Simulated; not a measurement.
# Mn3ZnN: a trial structure relaxed

Where does Mn3ZnN go from the start given, structure reported for this formula (Pm-3m, No. 221)?

Computed with an electronic-structure code (DFT PBEsol, scalar-relativistic, plane waves, PAW, unless a step's input says otherwise).

### Step 1. The structure to begin with

Symmetry: Pm-3m, No. 221, cubic system. The conventional cell has a = 3.902 Å, b = 3.902 Å, c = 3.902 Å, α = 90.00°, β = 90.00°, γ = 90.00°. Around Mn (site symmetry 4/mmm) lie 2 N at 1.95 Å. Zn (site symmetry m-3m) has 12 Mn at 2.76 Å as nearest neighbours. N (site symmetry m-3m) has 6 Mn at 1.95 Å as nearest neighbours.

Structure file:

```xyz
5
Lattice="3.9020 0.0000 0.0000 0.0000 3.9020 0.0000 0.0000 0.0000 3.9020" Properties=species:S:1:pos:R:3 pbc="T T T"
Mn    0.0000    1.9510    1.9510
Mn    1.9510    0.0000    1.9510
Mn    1.9510    1.9510    0.0000
Zn    0.0000    0.0000    0.0000
N     1.9510    1.9510    1.9510
```

### Step 2. A first look at the start

input.yaml

```yaml
crystal:
  lattice:
    - [3.902, 0.0, 0.0]
    - [0.0, 3.902, 0.0]
    - [0.0, 0.0, 3.902]
  atoms:
    - { symbol: Mn, position: [0.0, 0.5, 0.5], spin: 4.0 }
    - { symbol: Mn, position: [0.5, 0.0, 0.5], spin: 4.0 }
    - { symbol: Mn, position: [0.5, 0.5, 0.0], spin: 4.0 }
    - { symbol: Zn, position: [0.0, 0.0, 0.0] }
    - { symbol: "N", position: [0.5, 0.5, 0.5] }
basis:
  ecutwfc: 420
kpoints:
  mp_grid: { grid: [6, 6, 6] }
hamiltonian:
  xc: pbesol
scf:
  occupations: { method: gaussian, width: 0.1 }
  lower_state_search: "off"
output:
  forces: true
  stress: true
  eigenvalues: true
  populations: true
magnetization:
  spin_polarized: true
```

The run is started by

```console
> dft run input.yaml --threads 1 --pin off --max-ram 2560MiB --backend cpu --events-out ev --progress --plain --runs-dir out
```

The program printed, shortened:

```text
Warning: RAYON_NUM_THREADS=1 ignored (pool sized by the plan → 1); use --threads N
[...]
Pseudopotentials: kind: paw
Pseudopotential: Mn, paw, valence charge 15, recommended cutoff 420 eV (normal), Mn.paw
Pseudopotential: Zn, paw, valence charge 12, recommended cutoff 420 eV (normal), Zn.paw
Pseudopotential: N, paw, valence charge 5, recommended cutoff 420 eV (normal), N.paw
Functional definition: PBEsol
[...]
Crystal: 5 atoms, lattice volume = 59.410 Å³
Basis set: ecut = 420 eV, 1189 PW (Γ), exchange–correlation on 54×54×54 points (8 copies of the dense FFT grid, shifted against one another)
Bands: 45, of which v1, the nominal top of the filled ones, is band 31 counted from 1 (30 counted from 0)
Symmetry: 48 space group operations
Space group: Pm-3m (ITA 221), of the structure as read, at distance tolerance 3.9e-5 Å
Magnetic group: BNS 221.92 (UNI 1594), of the structure as read, at distance tolerance 3.9e-5 Å
k-points: 20 of 216
[...]
Starting moments: Σ|m| = 12 μB on 3 of 5 sites
[...]
SCF iter   1: F=—  HF=-15266.768350 eV  |F-HF|=—  |Δ(HF+E_count)|=         —  Δρ=7.43e-2 (↑3.58e-2 ↓7.43e-2)  dr2=3.81e0  dr2_m=8.90e-1  M=9.392 μB ∫|m|=9.925 μB  β_m=0.30  ethr=3.10e-3  ⟨swp⟩=6.8  Hψ=6371  notcnv=0  defer=11
[...]
spin=Collinear: Kerker preconditioning applied to the charge; magnetization (m = ρ↑ − ρ↓) channel mixes plain (no charge-response kernel on spin).
[...]
SCF converged after 39 iterations
Magnetization: 6.4367 μB (34.2184 up, 27.7816 down)
Absolute magnetization: 7.0962 μB (∫|ρ↑−ρ↓|, with the PAW one-centre terms)
Spin contamination: 0.1214 ħ² per cell (⟨S²⟩ above its minimum at these occupations)
Per-site moments (μB) at R_I (Å): [(1.9468725211258364, 0.8047875000000001), (1.9468725211258364, 0.8047875000000001), (1.9468725211258375, 0.8047875000000001), (-0.0829815974614753, 1.1381413973283372), (-0.12878508032129754, 0.8047875000000001)]
Free energy (F): -15266.543156 eV
[...]
E sigma→0 (E₀):  -15266.529842 eV
Entropy (-TS):   -0.026628 eV (-5.326 meV/atom)
Fermi energy:    14.872316 eV
[...]
--- Forces (eV/Å), atoms counted from 1 ---
  atom   1  Mn    -0.00000000    -0.00000000    -0.00000000
  atom   2  Mn     0.00000000     0.00000000    -0.00000000
  atom   3  Mn     0.00000000     0.00000000    -0.00000000
  atom   4  Zn     0.00000000     0.00000000     0.00000000
  atom   5  N      0.00000000     0.00000000     0.00000000
[...]
--- Stress (GPa, compression-positive) ---
      -17.823915       0.000000       0.000000
        0.000000     -17.823915       0.000000
        0.000000       0.000000     -17.823915
  P = ⅓ Tr σ = -17.8239 GPa (-178.239 kbar)
--- Band table (eV; the first three rows and the last of 40) ---
[...]
--- Löwdin populations: 5 sites ---
  site symbol       q [e]    m [muB]
     0     Mn     14.7249     2.2779
     1     Mn     14.7249     2.2779
     2     Mn     14.7249     2.2779
     3     Zn     11.0979    -0.0377
     4      N      5.7299    -0.1730
  spilling = 0.016088 (of n_electrons = 62.000000)
```

It took 68 s on 1 thread of Arm Neoverse V1, shared host; peak memory 0.56 GiB.

By site:

| atom | moment in the atom's sphere (μB) | Löwdin electrons |
| --- | --- | --- |
| Mn1 | 1.95 | 14.72 |
| Mn2 | 1.95 | 14.72 |
| Mn3 | 1.95 | 14.72 |
| Zn4 | -0.08 | 11.10 |
| N5 | -0.13 | 5.73 |

The Löwdin counts miss 1.00 of the 62 electrons, which the atomic orbitals do not span, so they are no charges.

Read-out: pressure -17.8 GPa, largest force 0.00 eV/Å, gap on this mesh none (metal). Stress or forces are large, so a loose relaxation on a coarse mesh comes first.

### Step 3. A loose first relaxation

input.yaml

```yaml
crystal:
  lattice:
    - [3.902, 0.0, 0.0]
    - [0.0, 3.902, 0.0]
    - [0.0, 0.0, 3.902]
  atoms:
    - { symbol: Mn, position: [0.0, 0.5, 0.5], spin: 2.14 }
    - { symbol: Mn, position: [0.5, 0.0, 0.5], spin: 2.14 }
    - { symbol: Mn, position: [0.5, 0.5, 0.0], spin: 2.14 }
    - { symbol: Zn, position: [0.0, 0.0, 0.0] }
    - { symbol: "N", position: [0.5, 0.5, 0.5], spin: -0.14 }
basis:
  ecutwfc: 420
kpoints:
  mp_grid: { grid: [4, 4, 4] }
hamiltonian:
  xc: pbesol
scf:
  occupations: { method: gaussian, width: 0.1 }
  lower_state_search: "off"
output:
  forces: true
  stress: true
  eigenvalues: true
  populations: true
magnetization:
  spin_polarized: true
relax:
  adjacent_minimum: "off"
  f_tol: 0.04
  max_steps: 70
  cell: { stress_tol: 0.4 }
```

The run is started by

```console
> dft run input.yaml --threads 1 --pin off --max-ram 2560MiB --backend cpu --events-out ev --progress --plain --runs-dir out
```

The program printed:

```text
Warning: RAYON_NUM_THREADS=1 ignored (pool sized by the plan → 1); use --threads N
Engine: dft, aarch64-unknown-linux-gnu
[... 5 set-up lines as earlier in the session ...]
  exchange = pbesol_x
  correlation = pbesol_c
Crystal: 5 atoms, lattice volume = 59.410 Å³
Basis set: ecut = 420 eV, 1189 PW (Γ), exchange–correlation on 54×54×54 points (8 copies of the dense FFT grid, shifted against one another)
Bands: 42, of which v1, the nominal top of the filled ones, is band 31 counted from 1 (30 counted from 0)
[... 2 set-up lines as earlier in the session ...]
Magnetic group: BNS 221.92 (UNI 1594), of the structure as read, at distance tolerance 3.9e-5 Å
k-points: 10 of 64
Non-local potential: Mn, projectors of the file, l = 0: 3, l = 1: 2, l = 2: 3, l = 3: 1
Non-local potential: Zn, projectors of the file, l = 0: 2, l = 1: 2, l = 2: 3, l = 3: 1
Non-local potential: N, projectors of the file, l = 0: 2, l = 1: 2, l = 2: 1
PAW form: soft (Blöchl's): semilocal exchange-correlation on the pseudo side does not see the compensation charge
PAW frozen core: Mn, regenerated for the run's functional, and the local potential with it (the file was generated under x = pbe(κ = 0.804, μ = 0.2195149727645171), c = pbe(β = 0.06672455060314922))
PAW frozen core: Zn, regenerated for the run's functional, and the local potential with it (the file was generated under x = pbe(κ = 0.804, μ = 0.2195149727645171), c = pbe(β = 0.06672455060314922))
PAW frozen core: N, regenerated for the run's functional, and the local potential with it (the file was generated under x = pbe(κ = 0.804, μ = 0.2195149727645171), c = pbe(β = 0.06672455060314922))
PAW one-centre angular grid: Mn, 590 points (default); XC on 64 Gauss nodes
PAW one-centre angular grid: Zn, 590 points (default); XC on 64 Gauss nodes
PAW one-centre angular grid: N, 110 points (default); XC on 64 Gauss nodes
Initial density: superposition of atomic densities (chi_scale 0.1, normalization cell, long waves kept (reshape's long-wave potential 0.02 eV rms))
Starting moments: Σ|m| = 6.56 μB on 4 of 5 sites
Initial wavefunctions: pseudopotential atomic-orbital guess
Functional: x = pbesol(κ = 0.804, μ = 0.12345679012345678), c = pbesol(β = 0.046)
SCF iter   1: F=—  HF=-15266.878666 eV  |F-HF|=—  |Δ(HF+E_count)|=         —  Δρ=6.11e-2 (↑6.11e-2 ↓3.16e-2)  dr2=4.00e0  dr2_m=2.78e-1  M=6.296 μB ∫|m|=6.688 μB  β_m=1.00  ethr=3.10e-3  ⟨swp⟩=6.3  Hψ=2812  notcnv=0
preconditioner: auto → Kerker (q_TF=auto, 2.748 Å⁻¹)  [metal: Δε(μ)=0.045 eV  Ē_g=7.457 eV  σ=0.100 eV  W_gap=0.25  n_scr=18 (ndim 8)  ℏωp=29.7 eV  f_vac=0.000  D(μ)=8.17/eV (n_scr^D=122)]
spin=Collinear: Kerker preconditioning applied to the charge; magnetization (m = ρ↑ − ρ↓) channel mixes plain (no charge-response kernel on spin).
SCF iter   2: F=—  HF=-15266.445186 eV  |F-HF|=—  |Δ(HF+E_count)|=   4.33e-1  Δρ=1.99e-2 (↑1.99e-2 ↓1.09e-2)  dr2=4.29e-1  dr2_m=2.44e-2  M=6.278 μB ∫|m|=6.792 μB  β_m=0.30  ethr=3.10e-3  ⟨swp⟩=2.9  Hψ=1489  notcnv=0  defer=48
SCF iter   3: F=—  HF=-15266.464454 eV  |F-HF|=—  |Δ(HF+E_count)|=   1.93e-2  Δρ=1.29e-2 (↑1.29e-2 ↓7.66e-3)  dr2=1.94e-1  dr2_m=2.13e-2  M=6.332 μB ∫|m|=6.858 μB  β_m=0.30  ethr=6.93e-4  ⟨swp⟩=2.0  Hψ=1147  notcnv=0  defer=48
SCF iter   4: F=—  HF=-15266.451738 eV  |F-HF|=—  |Δ(HF+E_count)|=   1.27e-2  Δρ=9.52e-3 (↑4.24e-3 ↓9.52e-3)  dr2=2.49e-2  dr2_m=1.97e-2  M=6.383 μB ∫|m|=6.926 μB  β_m=0.30  ethr=3.13e-4  ⟨swp⟩=2.2  Hψ=1268  notcnv=0  defer=48
SCF iter   5: F=—  HF=-15266.475905 eV  |F-HF|=—  |Δ(HF+E_count)|=   2.42e-2  Δρ=7.35e-3 (↑5.48e-3 ↓7.35e-3)  dr2=4.40e-3  dr2_m=2.08e-2  M=6.447 μB ∫|m|=7.003 μB  β_m=1.00  ethr=4.02e-5  ⟨swp⟩=2.3  Hψ=1401  notcnv=0  defer=48
SCF iter   6: F=—  HF=-15266.478354 eV  |F-HF|=—  |Δ(HF+E_count)|=   2.45e-3  Δρ=3.16e-3 (↑3.16e-3 ↓3.15e-3)  dr2=7.07e-4  dr2_m=5.11e-3  M=6.549 μB ∫|m|=7.128 μB  β_m=0.30  ethr=7.10e-6  ⟨swp⟩=2.0  Hψ=1268  notcnv=0  defer=48
SCF iter   7: F=—  HF=-15266.494701 eV  |F-HF|=—  |Δ(HF+E_count)|=   1.63e-2  Δρ=4.22e-3 (↑4.22e-3 ↓3.75e-3)  dr2=3.21e-4  dr2_m=8.53e-3  M=6.609 μB ∫|m|=7.192 μB  β_m=0.30  ethr=1.14e-6  ⟨swp⟩=2.1  Hψ=1418  notcnv=0  defer=48
SCF iter   8: F=—  HF=-15266.503769 eV  |F-HF|=—  |Δ(HF+E_count)|=   9.07e-3  Δρ=4.74e-3 (↑4.74e-3 ↓4.16e-3)  dr2=2.89e-4  dr2_m=1.07e-2  M=6.664 μB ∫|m|=7.251 μB  β_m=0.30  ethr=5.18e-7  ⟨swp⟩=2.0  Hψ=1425  notcnv=0  defer=48
SCF iter   9: F=—  HF=-15266.509214 eV  |F-HF|=—  |Δ(HF+E_count)|=   5.45e-3  Δρ=4.61e-3 (↑4.02e-3 ↓4.61e-3)  dr2=1.96e-4  dr2_m=1.01e-2  M=6.703 μB ∫|m|=7.295 μB  β_m=0.30  ethr=4.65e-7  ⟨swp⟩=2.1  Hψ=1372  notcnv=0  defer=48
SCF iter  10: F=—  HF=-15266.512791 eV  |F-HF|=—  |Δ(HF+E_count)|=   3.58e-3  Δρ=4.87e-3 (↑4.87e-3 ↓4.38e-3)  dr2=1.71e-4  dr2_m=1.16e-2  M=6.755 μB ∫|m|=7.350 μB  β_m=0.30  ethr=3.16e-7  ⟨swp⟩=2.1  Hψ=1339  notcnv=0  defer=48
SCF iter  11: F=—  HF=-15266.515358 eV  |F-HF|=—  |Δ(HF+E_count)|=   2.57e-3  Δρ=4.73e-3 (↑4.73e-3 ↓4.24e-3)  dr2=1.59e-4  dr2_m=1.09e-2  M=6.796 μB ∫|m|=7.394 μB  β_m=0.30  ethr=2.76e-7  ⟨swp⟩=2.4  Hψ=1209  notcnv=0  defer=48
SCF iter  12: F=—  HF=-15266.517205 eV  |F-HF|=—  |Δ(HF+E_count)|=   1.85e-3  Δρ=4.22e-3 (↑3.86e-3 ↓4.22e-3)  dr2=8.02e-5  dr2_m=8.88e-3  M=6.827 μB ∫|m|=7.427 μB  β_m=0.30  ethr=2.56e-7  ⟨swp⟩=2.1  Hψ=1435  notcnv=0  defer=48
SCF iter  13: F=—  HF=-15266.518617 eV  |F-HF|=—  |Δ(HF+E_count)|=   1.41e-3  Δρ=3.89e-3 (↑3.79e-3 ↓3.89e-3)  dr2=9.62e-6  dr2_m=8.01e-3  M=6.860 μB ∫|m|=7.462 μB  β_m=0.30  ethr=1.29e-7  ⟨swp⟩=2.0  Hψ=1170  notcnv=0  defer=48
SCF iter  14: F=—  HF=-15266.519782 eV  |F-HF|=—  |Δ(HF+E_count)|=   1.16e-3  Δρ=3.87e-3 (↑3.87e-3 ↓3.48e-3)  dr2=8.98e-5  dr2_m=7.35e-3  M=6.892 μB ∫|m|=7.496 μB  β_m=0.30  ethr=1.55e-8  ⟨swp⟩=2.5  Hψ=1502  notcnv=0  defer=48
SCF iter  15: F=—  HF=-15266.520746 eV  |F-HF|=—  |Δ(HF+E_count)|=   9.64e-4  Δρ=3.70e-3 (↑3.70e-3 ↓3.15e-3)  dr2=1.80e-4  dr2_m=6.35e-3  M=6.919 μB ∫|m|=7.526 μB  β_m=0.30  ethr=1.55e-8  ⟨swp⟩=2.6  Hψ=1389  notcnv=0  defer=48
Mixer restart at iter 15: flushing history
spin-set hold released at iteration 15 (site moments' squared step at or under half its running peak, from the soft ceiling on): the magnetisation degrees of freedom join the quasi-Newton model from the next iteration; the mixer history was flushed
SCF iter  16: F=—  HF=-15266.521486 eV  |F-HF|=—  |Δ(HF+E_count)|=   7.40e-4  Δρ=3.21e-3 (↑3.21e-3 ↓2.93e-3)  dr2=8.66e-5  dr2_m=5.11e-3  M=6.942 μB ∫|m|=7.550 μB  β_m=0.29  ethr=1.55e-8  ⟨swp⟩=2.4  Hψ=1484  notcnv=0  defer=48
SCF iter  17: F=—  HF=-15266.523483 eV  |F-HF|=—  |Δ(HF+E_count)|=   2.00e-3  Δρ=2.45e-3 (↑2.45e-3 ↓1.63e-3)  dr2=3.28e-4  dr2_m=2.24e-3  M=7.021 μB ∫|m|=7.635 μB  β_m=0.45  ethr=1.55e-8  ⟨swp⟩=3.0  Hψ=1771  notcnv=0  defer=48
SCF iter  18: F=—  HF=-15266.524577 eV  |F-HF|=—  |Δ(HF+E_count)|=   1.09e-3  Δρ=2.86e-4 (↑2.86e-4 ↓2.60e-4)  dr2=5.53e-5  dr2_m=2.91e-5  M=7.144 μB ∫|m|=7.763 μB  β_m=0.74  ethr=1.55e-8  ⟨swp⟩=3.4  Hψ=1922  notcnv=0  defer=47
SCF iter  19: F=—  HF=-15266.524504 eV  |F-HF|=—  |Δ(HF+E_count)|=   7.29e-5  Δρ=1.12e-4 (↑1.06e-4 ↓1.12e-4)  dr2=7.02e-6  dr2_m=4.58e-6  M=7.152 μB ∫|m|=7.771 μB  β_m=0.87  ethr=1.55e-8  ⟨swp⟩=2.1  Hψ=1299  notcnv=0  defer=47
SCF iter  20: F=—  HF=-15266.524508 eV  |F-HF|=—  |Δ(HF+E_count)|=   3.60e-6  Δρ=5.14e-5 (↑5.14e-5 ↓2.38e-5)  dr2=1.36e-6  dr2_m=4.87e-7  M=7.150 μB ∫|m|=7.768 μB  β_m=0.84  ethr=1.13e-8  ⟨swp⟩=2.4  Hψ=1369  notcnv=0  defer=47
SCF iter  21: F=—  HF=-15266.524508 eV  |F-HF|=—  |Δ(HF+E_count)|=   9.98e-8  Δρ=1.62e-5 (↑1.31e-5 ↓1.62e-5)  dr2=2.21e-7  dr2_m=7.04e-9  M=7.151 μB ∫|m|=7.769 μB  β_m=0.77  ethr=2.20e-9  ⟨swp⟩=2.1  Hψ=1256  notcnv=0  defer=47
SCF iter  22: F=-15266.524508 eV  HF=-15266.524508 eV  |F-HF|=9.28e-8  |Δ(HF+E_count)|=   9.34e-8  Δρ=6.54e-6 (↑5.31e-6 ↓6.54e-6)  dr2=5.89e-8  dr2_m=2.36e-9  M=7.151 μB ∫|m|=7.769 μB  ethr=1.61e-10  ⟨swp⟩=9.6  Hψ=3444  notcnv=0
SCF 1 converged in 22 iterations: F = -15266.524508 eV  dr2 = 5.89e-8
relax step   1: F+E_penalty+E_count = -15266.52450755 eV  Δ(F+E_penalty+E_count) = +0.000e0 eV  max|allowed force component| = 6.003e-29 eV/Å  Δτ_max = 0.0000 Å  P = -14.830 GPa  Ω = 59.410 Å³  (22 SCF iters, dr2 threshold 1.00e-7 eV, accepted)
[... from here on, the SCF cycles and remarks between the steps are left out ...]
relax step   2: F+E_penalty+E_count = -15266.87009195 eV  Δ(F+E_penalty+E_count) = -3.456e-1 eV  max|allowed force component| = 3.387e-29 eV/Å  Δτ_max = 0.0000 Å  P = -16.696 GPa  Ω = 56.209 Å³  energy of the carried Pulay correction = +4.456e-3 eV  (20 SCF iters, dr2 threshold 5.00e-7 eV, accepted)
relax step   3: F+E_penalty+E_count = -15266.94799397 eV  Δ(F+E_penalty+E_count) = -7.790e-2 eV  max|allowed force component| = 2.491e-29 eV/Å  Δτ_max = 0.0000 Å  P = +20.182 GPa  Ω = 48.244 Å³  energy of the carried Pulay correction = +1.670e-2 eV  (9 SCF iters, dr2 threshold 5.00e-7 eV, accepted)
relax step   4: F+E_penalty+E_count = -15267.13443858 eV  Δ(F+E_penalty+E_count) = -1.864e-1 eV  max|allowed force component| = 3.370e-29 eV/Å  Δτ_max = 0.0000 Å  P = -3.252 GPa  Ω = 52.300 Å³  energy of the carried Pulay correction = +1.025e-2 eV  (9 SCF iters, dr2 threshold 5.00e-7 eV, accepted)
relax step   5: F+E_penalty+E_count = -15267.14230497 eV  Δ(F+E_penalty+E_count) = -7.866e-3 eV  max|allowed force component| = 4.073e-29 eV/Å  Δτ_max = 0.0000 Å  P = -0.399 GPa  Ω = 51.697 Å³  energy of the carried Pulay correction = +1.117e-2 eV  (7 SCF iters, dr2 threshold 5.00e-7 eV, accepted)
relax step   6: F+E_penalty+E_count = -15267.13593994 eV  Δ(F+E_penalty+E_count) = +6.365e-3 eV  max|allowed force component| = 1.770e-29 eV/Å  Δτ_max = 0.0000 Å  P = -0.567 GPa  Ω = 51.697 Å³  stress off target by 5.67e-1 GPa  SCF on the basis re-selected at this cell (its energy is not comparable with the rows above)  (7 SCF iters)
relax step   7: F+E_penalty+E_count = -15267.13632362 eV  Δ(F+E_penalty+E_count) = -3.837e-4 eV  max|allowed force component| = 2.403e-29 eV/Å  Δτ_max = 0.0000 Å  P = -0.001 GPa  Ω = 51.583 Å³  energy of the carried Pulay correction = +1.809e-4 eV  (5 SCF iters, dr2 threshold 5.00e-7 eV, accepted)
relax step   8: F+E_penalty+E_count = -15267.13621162 eV  Δ(F+E_penalty+E_count) = +1.120e-4 eV  max|allowed force component| = 6.511e-30 eV/Å  Δτ_max = 0.0000 Å  P = -0.005 GPa  Ω = 51.583 Å³  stress off target by 5.05e-3 GPa  SCF on the basis re-selected at this cell (its energy is not comparable with the rows above)  (4 SCF iters)
basis re-selected at this cell: Δ(F+E_penalty+E_count) = +1.120e-4 eV, ΔP = -0.004 GPa vs the last step (what re-selecting the basis moved, of the pressure what is left beyond the Pulay correction that the steps carried, after the strain that the cell walked since its last selection, with what the two solves' SCF thresholds leave and, on support functions, any second-order correction that the steps lacked; it is no measure of the basis error at this ecutwfc). This SCF's stress stands 5.05e-3 GPa from its target on what of the cell is left free (relax.cell.stress_tol is 4.00e-1 GPa) and its largest allowed force component is 6.51e-30 eV/Å (relax.f_tol is 4.00e-2 eV/Å): within both
SCF converged after 4 iterations
Magnetization: 3.4923 μB (32.7461 up, 29.2539 down)
Absolute magnetization: 3.8655 μB (∫|ρ↑−ρ↓|, with the PAW one-centre terms)
Spin contamination: 0.0371 ħ² per cell (⟨S²⟩ above its minimum at these occupations)
Per-site moments (μB) at R_I (Å): [(1.0354401824548938, 0.767767035339566), (1.035440182454894, 0.767767035339566), (1.035440182454893, 0.767767035339566), (-0.02549537367081132, 1.0857865541201976), (-0.08374405044649572, 0.767767035339566)]
Free energy (F): -15267.136212 eV
Harris-Foulkes:  -15267.136212 eV  (|F-HF|=1.69e-10)
Internal energy: -15267.122682 eV  (E = F + TS)
E sigma→0 (E₀):  -15267.129447 eV
Entropy (-TS):   -0.013529 eV (-2.706 meV/atom)
Fermi energy:    17.383310 eV
--- Per-component energies (eV) ---
  E_band       = -444.406110
  E_kinetic    = 1194.530838
  E_local      = -6741.738294  (includes V_loc(G=0)·N_el)
  E_nonlocal   = 1379.310810
  E_hartree    = 2796.414595
  E_xc         = -541.663336
  E_vxc        = -574.254538  (∫ρ·V_xc dr)
  E_paw        = -5716.244455  (= ΣΔE_a)
  E_vpaw       = -1295.085524  (= ΣTr[D̂ρ^β])
  E_aug_tail   = -0.000210  (compensation charges beyond the density's cutoff)
  E_ewald      = -7639.067035
  E_core_change = 1.334405  (= ΣΔE_core)
  E_smearing   = -0.013529  (= −TS)
  E_closure    = -0.000000  (closes the sum)
  Σ components = -15267.136212   (vs F -15267.136212, Δ=0.00e0)
--- Forces (eV/Å), atoms counted from 1 ---
  atom   1  Mn     0.00000000     0.00000000     0.00000000
  atom   2  Mn     0.00000000     0.00000000     0.00000000
  atom   3  Mn     0.00000000    -0.00000000    -0.00000000
  atom   4  Zn    -0.00000000    -0.00000000     0.00000000
  atom   5  N      0.00000000    -0.00000000    -0.00000000
  max |Σ_I F_I| component: 9.52e-30 eV/Å
--- Stress (GPa, compression-positive) ---
       -0.005049       0.000000       0.000000
        0.000000      -0.005049      -0.000000
        0.000000      -0.000000      -0.005049
  P = ⅓ Tr σ = -0.0050 GPa (-0.050 kbar)
--- Band table (eV; the first three rows and the last of 20) ---
  k-point 0 ↑: bands = ["-62.2468", "-62.1647", "-62.1647", "-31.3529", "-31.3529", "-31.3529", "-30.9937", "-30.9937", "-30.9937", "-30.9649", "-30.9649", "-30.9649", "-0.6157", "9.2869", "10.1821", "10.1821", "10.3649", "10.3649", "10.3649", "12.3157", "12.3157", "12.3157", "14.0326", "14.0326", "14.0326", "14.7863", "14.7863", "16.6476", "16.6476", "16.6476", "16.7338", "16.7338", "18.1159", "18.1569", "18.1569", "18.1569", "20.8416", "21.0538", "21.0538", "21.0538", "25.5208", "25.5208"]
[... 3 lines left out ...]
--- Relaxed structure (6 steps of the walk, 6 accepted, 2 SCFs on fresh bases) ---
  F+E_penalty+E_count = -15267.13621162 eV   max|allowed force component| = 6.511e-30 eV/Å   (the final SCF, on the basis selected at the relaxed cell)
  cell:  # Å, volume = 51.5830 Å³
    - [3.722506838010017, -1.7132751796944787e-33, -1.0351873451081394e-33]
    - [-1.456484520442847e-33, 3.722506838010017, 3.0493890786131233e-34]
    - [-2.6481536735324497e-34, 3.0493890786131233e-34, 3.722506838010017]
  atoms:
    - { symbol: Mn, position: [-4.524438191568369e-36, 0.5, 0.5] }
    - { symbol: Mn, position: [0.5, 2.146537437495305e-36, 0.5] }
    - { symbol: Mn, position: [0.5, 0.5, 2.5707035179147283e-37] }
    - { symbol: Zn, position: [1.6452502514756623e-36, 2.403607789278024e-36, 1.2853517589943642e-37] }
    - { symbol: N, position: [0.5, 0.5, 0.5] }
--- Löwdin populations: 5 sites ---
  site symbol       q [e]    m [muB]
     0     Mn     14.8166     1.2343
     1     Mn     14.8166     1.2343
     2     Mn     14.8166     1.2343
     3     Zn     11.0170    -0.0117
     4      N      5.6046    -0.1070
  spilling = 0.014975 (of n_electrons = 62.000000)
```

Wall time 39 s (1 thread of Arm Neoverse V1, shared host); peak memory 0.36 GiB.

The steps of the relaxation:

```
step  energy from step 1 (eV/cell)  largest force component (eV/Å)  pressure (GPa)  volume (Å³)
   1                        0.0000                          0.0000          -14.83        59.41
   2                       -0.3456                          0.0000          -16.70        56.21
   3                       -0.4235                          0.0000           20.18        48.24
   4                       -0.6099                          0.0000           -3.25        52.30
   5                       -0.6178                          0.0000           -0.40        51.70
   6                       -0.6114                          0.0000           -0.57        51.70
   7                       -0.6118                          0.0000            0.00        51.58
   8                       -0.6117                          0.0000           -0.01        51.58
```

Step 1 is the start. Steps 6, 8 each repeat the geometry before them on a plane-wave basis chosen anew, so the energy can jump there without any move.

|  | before | after | change |
| --- | --- | --- | --- |
| a (Å) | 3.902 | 3.723 | -4.6 % |
| b (Å) | 3.902 | 3.723 | -4.6 % |
| c (Å) | 3.902 | 3.723 | -4.6 % |
| volume (Å³/atom) | 11.88 | 10.32 | -13.2 % |
| shortest distance (Å) | 1.951 | 1.861 | -4.6 % |
| space group (0.01 Å) | Pm-3m | Pm-3m | same |

The run keeps the 48 symmetry operations of the start, so it could not have lowered the symmetry.

Per atom:

| atom | moment in the atom's sphere (μB) | Löwdin electrons |
| --- | --- | --- |
| Mn1 | 1.04 | 14.82 |
| Mn2 | 1.04 | 14.82 |
| Mn3 | 1.04 | 14.82 |
| Zn4 | -0.03 | 11.02 |
| N5 | -0.08 | 5.60 |

The Löwdin counts miss 0.93 of the 62 electrons, which the atomic orbitals do not span, so they are no charges.

[end of part 1 of 2]
